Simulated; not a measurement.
Debugging the spin response to a magnetic field of TaTi3, space group Fm-3m (unnamed code through its Python package).

The script reads `POSCAR_tati3`:
```text
TaTi3
1.0
   0.00000000    3.26652800    3.26652800
   3.26652800    0.00000000    3.26652800
   3.26652800    3.26652800    0.00000000
Ti Ta
3 1
Direct
   0.25000000    0.25000000    0.25000000
   0.75000000    0.75000000    0.75000000
   0.50000000    0.50000000    0.50000000
   0.00000000    0.00000000    0.00000000
```

`zeeman.py`:
```python
# -*- coding: utf-8 -*-
'''Spin moment of TaTi3 in a magnetic field.'''

import dft as az
from ase.io import read
import numpy as np

atoms = read('POSCAR_tati3', format='vasp')
xtal = az.Crystal.from_ase(atoms)

calc = (
    xtal.calculation()
    .kpoints(6, 6, 6, center='gamma')
    .functional('lda')
    .basis(450)
    .spin('collinear')
)
# the field acts on the spins alone; such large fields lift the response over the noise
rows = []
for tesla in [-200, 0, 200]:
    r = (calc.magnetic_field(tesla) if tesla else calc).run().report
    rows.append((tesla, r['magnetization_mub'], r['free_energy_ev'], r['components'].get('e_zeeman', 0.0)))
lines = [','.join(['B (T)', 'moment muB', 'F eV', 'Zeeman term eV'])] + [','.join(f'{v:.4f}' if isinstance(v, float) else str(v) for v in row) for row in rows]
print('\n'.join(lines))
with open('zeeman.csv', 'w') as handle:
    handle.write('\n'.join(lines) + '\n')
slope = np.polyfit([row[0] for row in rows], [row[1] for row in rows], 1)[0]
print(f'dM/dB = {1000 * slope:.4f} muB per 1000 T per cell')
```

```console
$ python zeeman.py
Traceback (most recent call last):
  File "zeeman.py", line 21, in <module>
    r = (calc.magnetic_field(tesla) if tesla else calc).run().report
        ~~~~~~~~~~~~~~~~~~~~~~~~~~~~~~~~~~~~~~~~~~~~~~~~~~~^^
  ...
dft.RefusalError: YAML parse error: `scf.occupations.method` is required: fixed only where the cell keeps a band gap throughout the run, explicit beside scf.occupations.values (under evaluate: without them), else a smearing such as fermi_dirac (scf.occupations.width is optional; its entry in the input reference gives the default)
```
(Library frames cut from the traceback.)

Why does it end like this?

The fault: the occupations aren't stated. The change:

```diff
--- before
+++ after
@@ -14,2 +14,3 @@
     .functional('lda')
+    .occupations('Marzari-Vanderbilt', width=100 * az.meV)
     .basis(450)
```

The mended script runs so:

```console
$ python zeeman.py
RunWarning: this spin-polarised run has no starting moment large enough to seed its density, so its SCF can try parallel moments of its own, which can die out, and starts no order whose moments cancel. Behind that start scf.lower_state_search: light tries no other order and makes no probe for moments, and off searches [...]
B (T),moment muB,F eV,Zeeman term eV
-200,-0.4906,-17033.0549,-0.0057
0,0.0000,-17033.0523,0.0000
200,0.4906,-17033.0549,-0.0057
dM/dB = 2.4531 muB per 1000 T per cell
```
(Warnings from the package without file and line, shortened.)

Reading the output:
- Total energies depend on the potentials; only differences at equal settings carry meaning. A total without «per atom» is that of the cell as typed.
- For a metal this k-point mesh is coarse: on a finer one energies can move by several to tens of meV an atom and pressures by half a GPa or more, differences at one mesh by less.
- Spin-orbit coupling, which matters for elements this heavy, is left out.
- The structure comes from a database of computed cells and needn't be a stable or known phase.
- Orbital magnetism is left out. The response of a metal hangs strongly on mesh and smearing, and a straight-line fit holds only where the moment is linear in the field.
- Hardware and time: 35 s on 1 thread of Arm Neoverse V1, on a shared host, peak memory 0.55 GiB.

(A comment or docstring line of the script was reworded after the run, the code is as it ran; lines on the test bed's own set-up are left out of the output.)
